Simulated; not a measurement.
# SrCl2: stiffness from strained cells, part 2 of 4

How stiff is the crystal, and how unevenly? Runs: cell and atoms relaxed (PAW); elastic constants (PAW); reference run (PAW); unstrained (PAW); in-plane strain -0.02, out-of-plane length and atoms relaxed (PAW); film at in-plane strain -0.02 (PAW); in-plane strain -0.01, out-of-plane length and atoms relaxed (PAW); film at in-plane strain -0.01 (PAW); in-plane strain -0.005, out-of-plane length and atoms relaxed (PAW); film at in-plane strain -0.005 (PAW); in-plane strain +0.005, out-of-plane length and atoms relaxed (PAW); film at in-plane strain +0.005 (PAW); in-plane strain +0.01, out-of-plane length and atoms relaxed (PAW); film at in-plane strain +0.01 (PAW); in-plane strain +0.02, out-of-plane length and atoms relaxed (PAW); film at in-plane strain +0.02 (PAW).

DFT r²SCAN.

### Step 4. Reference run, fine mesh, PAW

Input file input.yaml:

```yaml
crystal:
  lattice:
    - [3.49745899837, 3.49745899837, 0.0]
    - [-3.49745899837, 3.49745899837, 0.0]
    - [0.0, 3.49745899837, 3.49745899837]
  atoms:
    - { symbol: Sr, position: [0.0, 0.0, 0.0] }
    - { symbol: Cl, position: [0.25, 0.75, 0.5] }
    - { symbol: Cl, position: [0.75, 0.25, 0.5] }
kpoints:
  mp_grid: { grid: [6, 6, 6] }
scf:
  occupations: { method: fixed }
hamiltonian:
  xc: r2scan
  pseudopotentials: { kind: paw }
output:
  forces: true
  stress: true
  eigenvalues: true
  eigenstates:
    nscf_kmesh: { grid: [10, 10, 10] }
    de_dk: true
    e_range: [-9, 15.93819138947]
checkpoint:
  write: ck
  write_wavefunctions: false
```

On the command line:

```bash
dft run input.yaml --threads 1 --pin off --max-ram 3072MiB --backend cpu --events-out ev --progress --plain --runs-dir out
```

The log of the run, cut to the lines that bear on the results:

```text
[...]
Pseudopotentials: kind: paw
Pseudopotential: Sr, paw, valence charge 10, recommended cutoff 500 eV (meta_gga), Sr.paw
Pseudopotential: Cl, paw, valence charge 7, recommended cutoff 500 eV (meta_gga), Cl.paw
Functional definition: r2SCAN
[...]
Crystal: 3 atoms, lattice volume = 85.563 Å³
Basis set: ecut = 500 eV, 2109 PW (Γ), exchange–correlation on 160×160×160 points (64 copies of the dense FFT grid, shifted against one another)
[...]
  P = ⅓ Tr σ = -0.0071 GPa (-0.071 kbar)
--- Band table (eV; the first three rows and the last of 16) ---
  k-point 0: bands = ["-31.2057", "-12.5753", "-12.5753", "-12.5753", "-11.1997", "-10.3410", "0.5333", "0.5333", "0.5333", "2.3092", "2.3092", "2.3092", "8.5899", "9.3517", "9.3517", "12.1860"]
[...]
--- Fermi surface from the table of eigenstates not read: on its mesh, or on one of the eight of every second point, the electrons fill whole bands (an insulator's do; a metal wants a denser output.eigenstates.nscf_kmesh) ---
```

It took 8.4 s on 1 thread of Intel Xeon Platinum 8375C at 2.90GHz (Ice Lake), shared host; peak memory 0.64 GiB.

### Step 5. Reference run, band extrema, PAW

Input file input.yaml:

```yaml
crystal:
  lattice:
    - [3.49745899837, 3.49745899837, 0.0]
    - [-3.49745899837, 3.49745899837, 0.0]
    - [0.0, 3.49745899837, 3.49745899837]
  atoms:
    - { symbol: Sr, position: [0.0, 0.0, 0.0] }
    - { symbol: Cl, position: [0.25, 0.75, 0.5] }
    - { symbol: Cl, position: [0.75, 0.25, 0.5] }
kpoints:
  mp_grid: { grid: [6, 6, 6] }
scf:
  occupations: { method: fixed }
hamiltonian:
  xc: r2scan
  pseudopotentials: { kind: paw }
output:
  eigenstates:
    kpoints:
      - [0.0, 0.0, 0.0]
      - [0.002783189, -0.002783189, 0.0]
      - [0.005566379, -0.005566379, 0.0]
      - [0.011132758, -0.011132758, 0.0]
      - [0.002783189, 0.002783189, 0.002783189]
      - [0.005566379, 0.005566379, 0.005566379]
      - [0.011132758, 0.011132758, 0.011132758]
      - [0.0, 0.0, 0.002783189]
      - [0.0, 0.0, 0.005566379]
      - [0.0, 0.0, 0.011132758]
      - [0.003936024, 0.0, 0.001968012]
      - [0.007872049, 0.0, 0.003936024]
      - [0.015744097, 0.0, 0.007872049]
      - [0.00321375, 0.0, 0.00321375]
      - [0.006427501, 0.0, 0.006427501]
      - [0.012855001, 0.0, 0.012855001]
      - [0.002272465, 0.0, -0.001136232]
      - [0.004544929, 0.0, -0.002272465]
      - [0.009089859, 0.0, -0.004544929]
      - [0.0, 0.0, -0.5]
      - [0.002783189, -0.002783189, -0.5]
      - [0.005566379, -0.005566379, -0.5]
      - [0.011132758, -0.011132758, -0.5]
      - [0.002783189, 0.002783189, -0.497216811]
      - [0.005566379, 0.005566379, -0.494433621]
      - [0.011132758, 0.011132758, -0.488867242]
      - [0.0, 0.0, -0.497216811]
      - [0.0, 0.0, -0.494433621]
      - [0.0, 0.0, -0.488867242]
      - [0.003936024, 0.0, -0.498031988]
      - [0.007872049, 0.0, -0.496063976]
      - [0.015744097, 0.0, -0.492127951]
      - [0.001968012, -0.001968012, -0.498031988]
      - [0.003936024, -0.003936024, -0.496063976]
      - [0.007872049, -0.007872049, -0.492127951]
      - [0.00321375, 0.0, -0.49678625]
      - [0.006427501, 0.0, -0.493572499]
      - [0.012855001, 0.0, -0.487144999]
      - [0.002272465, 0.0, -0.501136232]
      - [0.004544929, 0.0, -0.502272465]
      - [0.009089859, 0.0, -0.504544929]
      - [0.0, 0.0, -0.5]
      - [0.002783189, -0.002783189, -0.5]
      - [0.005566379, -0.005566379, -0.5]
      - [0.011132758, -0.011132758, -0.5]
      - [0.002783189, 0.002783189, -0.497216811]
      - [0.005566379, 0.005566379, -0.494433621]
      - [0.011132758, 0.011132758, -0.488867242]
      - [0.0, 0.0, -0.497216811]
      - [0.0, 0.0, -0.494433621]
      - [0.0, 0.0, -0.488867242]
      - [0.003936024, 0.0, -0.498031988]
      - [0.007872049, 0.0, -0.496063976]
      - [0.015744097, 0.0, -0.492127951]
      - [0.001968012, -0.001968012, -0.498031988]
      - [0.003936024, -0.003936024, -0.496063976]
      - [0.007872049, -0.007872049, -0.492127951]
      - [0.00321375, 0.0, -0.49678625]
      - [0.006427501, 0.0, -0.493572499]
      - [0.012855001, 0.0, -0.487144999]
      - [0.002272465, 0.0, -0.501136232]
      - [0.004544929, 0.0, -0.502272465]
      - [0.009089859, 0.0, -0.504544929]
    de_dk: true
    e_range: [-3, 8.938190411453]
checkpoint:
  read: ck
```

On the command line:

```bash
dft run input.yaml --threads 1 --pin off --max-ram 3072MiB --backend cpu --events-out ev --progress --plain --runs-dir out
```

The log of the run, cut to the lines that bear on the results:

```text
[...]
[... 4 set-up lines as earlier in the session ...]
[...]
Crystal: 3 atoms, lattice volume = 85.563 Å³
Basis set: ecut = 500 eV, 2109 PW (Γ), exchange–correlation on 160×160×160 points (64 copies of the dense FFT grid, shifted against one another)
[...]
NSCF: frozen V_eff on 63 k-points
SCF converged after 4 iterations
Free energy (F): -5730.715921 eV
[...]
E sigma→0 (E₀):  -5730.715921 eV
Fermi energy:    2.651709 eV
[...]
--- Band table (eV; the first three rows and the last of 16) ---
  k-point 0: bands = ["-31.2057", "-12.5753", "-12.5753", "-12.5753", "-11.1997", "-10.3409", "0.5333", "0.5333", "0.5333", "2.3092", "2.3092", "2.3092", "8.5899", "9.3517", "9.3517", "12.1860"]
[...]
```

Wall time 7.4 s (1 thread of Intel Xeon Platinum 8375C at 2.90GHz (Ice Lake), shared host); peak memory 0.53 GiB.

### Step 6. Unstrained, PAW

Input file input.yaml:

```yaml
crystal:
  lattice:
    - [3.49745899837, 3.49745899837, 0.0]
    - [-3.49745899837, 3.49745899837, 0.0]
    - [0.0, 3.49745899837, 3.49745899837]
  atoms:
    - { symbol: Sr, position: [0.0, 0.0, 0.0] }
    - { symbol: Cl, position: [0.25, 0.75, 0.5] }
    - { symbol: Cl, position: [0.75, 0.25, 0.5] }
kpoints:
  mp_grid: { grid: [6, 6, 6] }
scf:
  occupations: { method: fixed }
  convergence: { dr2_threshold: 1.0e-10 }
hamiltonian:
  xc: r2scan
  pseudopotentials: { kind: paw }
output:
  forces: true
  stress: true
  eigenstates:
    kpoints:
      - [0.0, 0.0, 0.0]
      - [-0.5, 0.5, 0.0]
      - [-0.5, -0.5, -0.5]
      - [0.0, 0.0, -0.5]
      - [0.0, -0.5, -0.5]
      - [0.0, 0.5, 0.0]
      - [-0.5, 0.0, 0.0]
      - [-0.5, 0.0, -0.5]
  eigenvalues: true
```

On the command line:

```bash
dft run input.yaml --threads 1 --pin off --max-ram 3072MiB --backend cpu --events-out ev --progress --plain --runs-dir out
```

The log of the run, cut to the lines that bear on the results:

```text
[...]
[... 4 set-up lines as earlier in the session ...]
[...]
Crystal: 3 atoms, lattice volume = 85.563 Å³
Basis set: ecut = 500 eV, 2109 PW (Γ), exchange–correlation on 160×160×160 points (64 copies of the dense FFT grid, shifted against one another)
[...]
--- Stress (GPa, compression-positive) ---
       -0.007140       0.000000       0.000000
       -0.000000      -0.007140       0.000000
        0.000000       0.000000      -0.007140
  P = ⅓ Tr σ = -0.0071 GPa (-0.071 kbar)
--- Band table (eV; the first three rows and the last of 16) ---
  k-point 0: bands = ["-31.2057", "-12.5753", "-12.5753", "-12.5753", "-11.1997", "-10.3410", "0.5333", "0.5333", "0.5333", "2.3092", "2.3092", "2.3092", "8.5899", "9.3517", "9.3517", "12.1860"]
[...]
```

Wall time 6.2 s (1 thread of Intel Xeon Platinum 8375C at 2.90GHz (Ice Lake), shared host); peak memory 0.63 GiB.

### Step 7. In-plane strain -0.02, out-of-plane length and atoms relaxed, PAW

Input file input.yaml:

```yaml
crystal:
  lattice:
    - [3.4275098184, 3.4275098184, 0.0]
    - [-3.4275098184, 3.4275098184, 0.0]
    - [0.0, 3.4275098184, 3.53942850635]
  atoms:
    - { symbol: Sr, position: [0.0, 0.0, 0.0] }
    - { symbol: Cl, position: [0.25, 0.75, 0.5] }
    - { symbol: Cl, position: [0.75, 0.25, 0.5] }
kpoints:
  mp_grid: { grid: [6, 6, 6] }
scf:
  occupations: { method: fixed }
hamiltonian:
  xc: r2scan
  pseudopotentials: { kind: paw }
relax:
  f_tol: 0.002
  max_steps: 80
  cell: { fix: [a, b, gamma] }
output:
  forces: true
  stress: true
  write_density: true
  write_potential: true
  elf: true
  volumetric_format: npy
```

On the command line:

```bash
dft run input.yaml --threads 1 --pin off --max-ram 3072MiB --backend cpu --events-out ev --progress --plain --runs-dir out
```

The log of the run:

```text
[... 10 set-up lines as earlier in the session ...]
Crystal: 3 atoms, lattice volume = 83.161 Å³
Basis set: ecut = 500 eV, 2109 PW (Γ), exchange–correlation on 144×144×144 points (64 copies of the dense FFT grid, shifted against one another)
Bands: 16, of which v1, the nominal top of the filled ones, is band 12 counted from 1 (11 counted from 0)
[... 1 set-up line as earlier in the session ...]
Space group: I4/mmm (ITA 139), of the structure as read, at distance tolerance 4.4e-5 Å
k-points: 30 of 216
[... 10 set-up lines as earlier in the session ...]
SCF iter   1: F=—  HF=-5730.649472 eV  |F-HF|=—  |Δ(HF+E_count)|=         —  Δρ=4.00e-3  dr2=7.69e-3  dr2_τ=8.40e-3  ethr=1.77e-3  ⟨swp⟩=6.5  Hψ=2918  notcnv=0  defer=44
preconditioner: auto → none  [insulator: Δε(μ)=5.945 eV  Ē_g=15.012 eV  n_scr=14 (ndim 8)  ℏωp=19.1 eV  f_vac=0.089  ε∞_Penn≈2.6]
SCF iter   2: F=—  HF=-5730.697416 eV  |F-HF|=—  |Δ(HF+E_count)|=   4.79e-2  Δρ=1.99e-3  dr2=1.65e-3  dr2_τ=1.52e-4  ethr=3.20e-5  ⟨swp⟩=3.0  Hψ=1213  notcnv=0  defer=60
SCF iter   3: F=—  HF=-5730.697657 eV  |F-HF|=—  |Δ(HF+E_count)|=   2.41e-4  Δρ=4.98e-4  dr2=1.86e-4  dr2_τ=4.28e-5  ethr=6.89e-6  ⟨swp⟩=3.0  Hψ=896  notcnv=0  defer=60
SCF iter   4: F=—  HF=-5730.697613 eV  |F-HF|=—  |Δ(HF+E_count)|=   4.38e-5  Δρ=6.54e-5  dr2=1.53e-6  dr2_τ=7.07e-7  ethr=7.76e-7  ⟨swp⟩=2.0  Hψ=674  notcnv=0  defer=60
SCF iter   5: F=—  HF=-5730.697616 eV  |F-HF|=—  |Δ(HF+E_count)|=   3.50e-6  Δρ=1.92e-5  dr2=1.89e-7  dr2_τ=3.70e-8  ethr=6.37e-9  ⟨swp⟩=2.0  Hψ=840  notcnv=0  defer=18
SCF iter   6: F=-5730.697616 eV  HF=-5730.697616 eV  |F-HF|=7.75e-9  |Δ(HF+E_count)|=   2.25e-8  Δρ=3.48e-6  dr2=1.28e-8  dr2_τ=7.77e-9  ethr=4.17e-10  ⟨swp⟩=9.9  Hψ=3428  notcnv=0
SCF 1 converged in 6 iterations: F = -5730.697616 eV  dr2 = 1.28e-8
relax step   1: F+E_penalty+E_count = -5730.69761636 eV  Δ(F+E_penalty+E_count) = +0.000e0 eV  max|allowed force component| = 1.156e-18 eV/Å  Δτ_max = 0.0000 Å  P = +1.143 GPa  Ω = 83.161 Å³  fix = [a, b, gamma]  reactions: a +1.747, b +1.747 GPa  (6 SCF iters, dr2 threshold 1.00e-7 eV, accepted)
Crystal: 3 atoms, lattice volume = 83.093 Å³
[... 2 set-up lines as earlier in the session ...]
iter 1 solved again at ethr=1.55e-8 eV; its pass at ethr=3.10e-3 eV (dr2=3.73e-6 eV) is discarded
SCF iter   1: F=—  HF=-5730.697620 eV  |F-HF|=—  |Δ(HF+E_count)|=         —  Δρ=3.70e-5  dr2=2.30e-6  dr2_τ=8.58e-6  ethr=1.55e-8  ⟨swp⟩=3.0  Hψ=2830  notcnv=0  defer=14
preconditioner: auto → none  [insulator: Δε(μ)=5.894 eV  Ē_g=14.974 eV  n_scr=14 (ndim 8)  ℏωp=19.1 eV  f_vac=0.088  ε∞_Penn≈2.6]
SCF iter   2: F=—  HF=-5730.697636 eV  |F-HF|=—  |Δ(HF+E_count)|=   1.59e-5  Δρ=1.67e-5  dr2=3.08e-7  dr2_τ=3.44e-8  ethr=9.58e-9  ⟨swp⟩=2.0  Hψ=840  notcnv=0  defer=38
SCF iter   3: F=—  HF=-5730.697636 eV  |F-HF|=—  |Δ(HF+E_count)|=   2.06e-8  Δρ=4.98e-6  dr2=1.33e-8  dr2_τ=2.62e-9  ethr=1.28e-9  ⟨swp⟩=2.5  Hψ=846  notcnv=0  defer=42
SCF iter   4: F=-5730.697636 eV  HF=-5730.697636 eV  |F-HF|=5.77e-10  |Δ(HF+E_count)|=   1.10e-8  Δρ=1.22e-6  dr2=6.48e-10  dr2_τ=1.99e-10  ethr=4.25e-11  ⟨swp⟩=8.9  Hψ=3008  notcnv=0
SCF 2 converged in 4 iterations: F = -5730.697636 eV  dr2 = 6.48e-10
relax step   2: F+E_penalty+E_count = -5730.69763623 eV  Δ(F+E_penalty+E_count) = -1.987e-5 eV  max|allowed force component| = 2.602e-18 eV/Å  Δτ_max = 0.0000 Å  P = +1.178 GPa  Ω = 83.093 Å³  energy of the carried Pulay correction = +6.256e-6 eV  fix = [a, b, gamma]  reactions: a +1.767, b +1.767 GPa  (4 SCF iters, dr2 threshold 1.02e-8 eV, accepted)
[... 1 set-up line as earlier in the session ...]
iter 1 solved again at ethr=5.98e-8 eV; its pass at ethr=3.10e-3 eV (dr2=1.43e-5 eV) is discarded
SCF iter   1: F=—  HF=-5730.697632 eV  |F-HF|=—  |Δ(HF+E_count)|=         —  Δρ=1.98e-6  dr2=1.07e-9  dr2_τ=1.33e-9  ethr=5.98e-8  ⟨swp⟩=4.5  Hψ=4589  notcnv=0  defer=59
eigensolver tolerance schedule: the retry pair's looser diagonalisation over-reported the residual by 13403.69 of it (diagonalisation noise at 0.35 of the residual, at the tolerance the schedule requests for it); recorded, not acted on — ethr = c·dr2/N_el stays at c = 1.0e-1
SCF iter   2: F=—  HF=-5730.697628 eV  |F-HF|=—  |Δ(HF+E_count)|=   3.97e-6  Δρ=1.03e-6  dr2=2.39e-10  dr2_τ=8.76e-11  ethr=4.46e-12  ⟨swp⟩=3.9  Hψ=1262  notcnv=0  defer=54
SCF iter   3: F=—  HF=-5730.697628 eV  |F-HF|=—  |Δ(HF+E_count)|=  3.27e-10  Δρ=4.51e-7  dr2=4.52e-11  dr2_τ=1.59e-11  ethr=1.00e-12  ⟨swp⟩=2.2  Hψ=787  notcnv=0  defer=54
SCF iter   4: F=-5730.697628 eV  HF=-5730.697628 eV  |F-HF|=3.64e-12  |Δ(HF+E_count)|=  9.28e-11  Δρ=5.22e-8  dr2=1.85e-12  dr2_τ=1.01e-12  ethr=1.00e-12  ⟨swp⟩=11.0  Hψ=3578  notcnv=0
SCF 3 converged in 4 iterations: F = -5730.697628 eV  dr2 = 1.85e-12
relax step   3: F+E_penalty+E_count = -5730.69762843 eV  Δ(F+E_penalty+E_count) = +7.802e-6 eV  max|allowed force component| = 1.735e-18 eV/Å  Δτ_max = 0.0000 Å  P = +1.178 GPa  Ω = 83.093 Å³  fix = [a, b, gamma]  reactions: a +1.767, b +1.767 GPa  stress off target by 8.59e-5 GPa on what of the cell is left free  SCF on the basis re-selected at this cell (its energy is not comparable with the rows above)  (4 SCF iters)
basis re-selected at this cell: Δ(F+E_penalty+E_count) = +7.802e-6 eV, ΔP = -0.000 GPa vs the last step (what re-selecting the basis moved, of the pressure what is left beyond the Pulay correction that the steps carried, after the strain that the cell walked since its last selection, with what the two solves' SCF thresholds leave and, on support functions, any second-order correction that the steps lacked; it is no measure of the basis error at this ecutwfc). This SCF's stress stands 8.59e-5 GPa from its target on what of the cell is left free (relax.cell.stress_tol is 5.00e-2 GPa) and its largest allowed force component is 1.73e-18 eV/Å (relax.f_tol is 2.00e-3 eV/Å): within both
SCF converged after 4 iterations
Free energy (F): -5730.697628 eV
Harris-Foulkes:  -5730.697628 eV  (|F-HF|=3.64e-12)
Internal energy: -5730.697628 eV  (E = F + TS)
E sigma→0 (E₀):  -5730.697628 eV
Fermi energy:    3.008920 eV
--- Per-component energies (eV) ---
  E_band       = -157.859074
  E_kinetic    = 569.003273
  E_local      = -1166.845241  (includes V_loc(G=0)·N_el)
  E_nonlocal   = 257.881916
  E_hartree    = 320.146890
  E_xc         = -373.641830
  E_vxc        = -449.393733  (∫ρ·V_xc dr)
  E_paw        = -4048.811958  (= ΣΔE_a)
  E_vpaw       = -32.316474  (= ΣTr[D̂ρ^β])
  E_aug_tail   = 0.000073  (compensation charges beyond the density's cutoff)
  E_vtau       = 23.517324  (kinetic-family band-sum trace: ∫τ·v_τ [+ j·A + Jᵃ·Aᵃ] dr)
  E_ewald      = -1288.011901
  E_core_change = -0.418850  (= ΣΔE_core)
  E_smearing   = -0.000000  (= −TS)
  E_closure    = 0.000000  (closes the sum)
  Σ components = -5730.697628   (vs F -5730.697628, Δ=0.00e0)
--- Forces (eV/Å), atoms counted from 1 ---
  atom   1  Sr     0.00000000     0.00000000     0.00000000
  atom   2  Cl     0.00000000     0.00000000    -0.00000000
  atom   3  Cl     0.00000000     0.00000000    -0.00000000
  max |Σ_I F_I| component: 5.20e-18 eV/Å
--- Stress (GPa, compression-positive) ---
        1.766602      -0.000000       0.000000
       -0.000000       1.766602       0.000000
        0.000000       0.000000      -0.000086
  P = ⅓ Tr σ = 1.1777 GPa (11.777 kbar)
--- Band table (eV; the first three rows and the last of 30) ---
  k-point 0: bands = ["-30.8296", "-12.2148", "-12.2148", "-12.2063", "-11.0099", "-10.0844", "0.6850", "0.6850", "0.7768", "2.4176", "2.6684", "2.6684", "8.9327", "9.5615", "9.7346", "12.4212"]
  k-point 1: bands = ["-30.8284", "-12.3705", "-12.2236", "-12.2236", "-10.7501", "-10.1590", "0.7401", "0.7401", "1.2047", "1.6955", "2.6745", "2.6745", "9.6548", "9.7273", "9.9914", "11.8938"]
  k-point 2: bands = ["-30.8259", "-12.5970", "-12.2411", "-12.2411", "-10.3197", "-10.3013", "0.5690", "0.8803", "0.8803", "2.1980", "2.6353", "2.6353", "9.2209", "10.6857", "11.1633", "11.4645"]
  k-point 29: bands = ["-30.8243", "-12.5749", "-12.3739", "-12.2421", "-10.3379", "-10.1664", "0.2275", "0.6938", "1.3207", "1.9788", "2.7026", "2.9446", "9.3210", "10.9002", "10.9455", "11.2467"]
--- Relaxed structure (2 steps of the walk, 2 accepted, 1 SCFs on fresh bases) ---
  F+E_penalty+E_count = -5730.69762843 eV   max|allowed force component| = 1.735e-18 eV/Å   (the final SCF, on the basis selected at the relaxed cell)
  cell:  # Å, volume = 83.0929 Å³
    - [3.4275098184, 3.4275098184, 0.0]
    - [-3.4275098184, 3.4275098184, 0.0]
    - [0.0, 3.4275098184, 3.536523592660876]
  atoms:
    - { symbol: Sr, position: [4.57278281941736e-38, 2.743669691650416e-38, 0.0] }
    - { symbol: Cl, position: [0.25, 0.75, 0.5] }
    - { symbol: Cl, position: [0.75, 0.25, 0.5] }
```

Wall time 15 s (1 thread of Intel Xeon Platinum 8375C at 2.90GHz (Ice Lake), shared host); peak memory 0.62 GiB.

Relaxation path:

```tsv
step	energy from step 1 (eV/cell)	largest force component (eV/Å)	pressure (GPa)	volume (Å³)
1	0.0000	0.0000	1.14	83.16
2	0.0000	0.0000	1.18	83.09
3	0.0000	0.0000	1.18	83.09
```

Step 1 is the start. Step 3 repeats the geometry before on a plane-wave basis chosen anew for that cell, so the energy can jump there without any move; the table keeps such jumps.

| input's cell | before | after | change |
| --- | --- | --- | --- |
| a (Å) | 4.847 | 4.847 | +0.0 % |
| b (Å) | 4.847 | 4.847 | +0.0 % |
| c (Å) | 4.927 | 4.925 | -0.0 % |
| α (°) | 60.53 | 60.52 | -0.01° |
| β (°) | 60.53 | 60.52 | -0.01° |
| volume (Å³/atom) | 27.72 | 27.70 | -0.1 % |

### Step 8. Film at in-plane strain -0.02, PAW

Input file input.yaml:

```yaml
crystal:
  lattice:
    - [3.4275098184, 3.4275098184, 0.0]
    - [-3.4275098184, 3.4275098184, 0.0]
    - [0.0, 3.4275098184, 3.53652359266]
  atoms:
    - { symbol: Sr, position: [0.0, 0.0, 0.0] }
    - { symbol: Cl, position: [0.25, 0.75, 0.5] }
    - { symbol: Cl, position: [0.75, 0.25, 0.5] }
kpoints:
  mp_grid: { grid: [6, 6, 6] }
scf:
  occupations: { method: fixed }
  convergence: { dr2_threshold: 1.0e-10 }
hamiltonian:
  xc: r2scan
  pseudopotentials: { kind: paw }
output:
  forces: true
  stress: true
  eigenstates:
    kpoints:
      - [0.0, 0.0, 0.0]
      - [-0.5, 0.5, 0.0]
      - [-0.5, -0.5, -0.5]
      - [0.0, 0.0, -0.5]
      - [0.0, -0.5, -0.5]
      - [0.0, 0.5, 0.0]
      - [-0.5, 0.0, 0.0]
      - [-0.5, 0.0, -0.5]
  eigenvalues: true
```

On the command line:

```bash
dft run input.yaml --threads 1 --pin off --max-ram 3072MiB --backend cpu --events-out ev --progress --plain --runs-dir out
```

The log of the run, cut to the lines that bear on the results:

```text
[...]
[... 4 set-up lines as earlier in the session ...]
[...]
Crystal: 3 atoms, lattice volume = 83.093 Å³
Basis set: ecut = 500 eV, 2109 PW (Γ), exchange–correlation on 144×144×144 points (64 copies of the dense FFT grid, shifted against one another)
[...]
--- Stress (GPa, compression-positive) ---
        1.766601       0.000000       0.000000
        0.000000       1.766601       0.000000
        0.000000       0.000000      -0.000087
  P = ⅓ Tr σ = 1.1777 GPa (11.777 kbar)
--- Band table (eV; the first three rows and the last of 30) ---
  k-point 0: bands = ["-30.8296", "-12.2148", "-12.2148", "-12.2063", "-11.0099", "-10.0844", "0.6850", "0.6850", "0.7768", "2.4176", "2.6684", "2.6684", "8.9327", "9.5615", "9.7346", "12.4212"]
[...]
```

It took 7.2 s on 1 thread of Intel Xeon Platinum 8375C at 2.90GHz (Ice Lake), shared host; peak memory 0.58 GiB.

(Continued in part 3 of 4.)
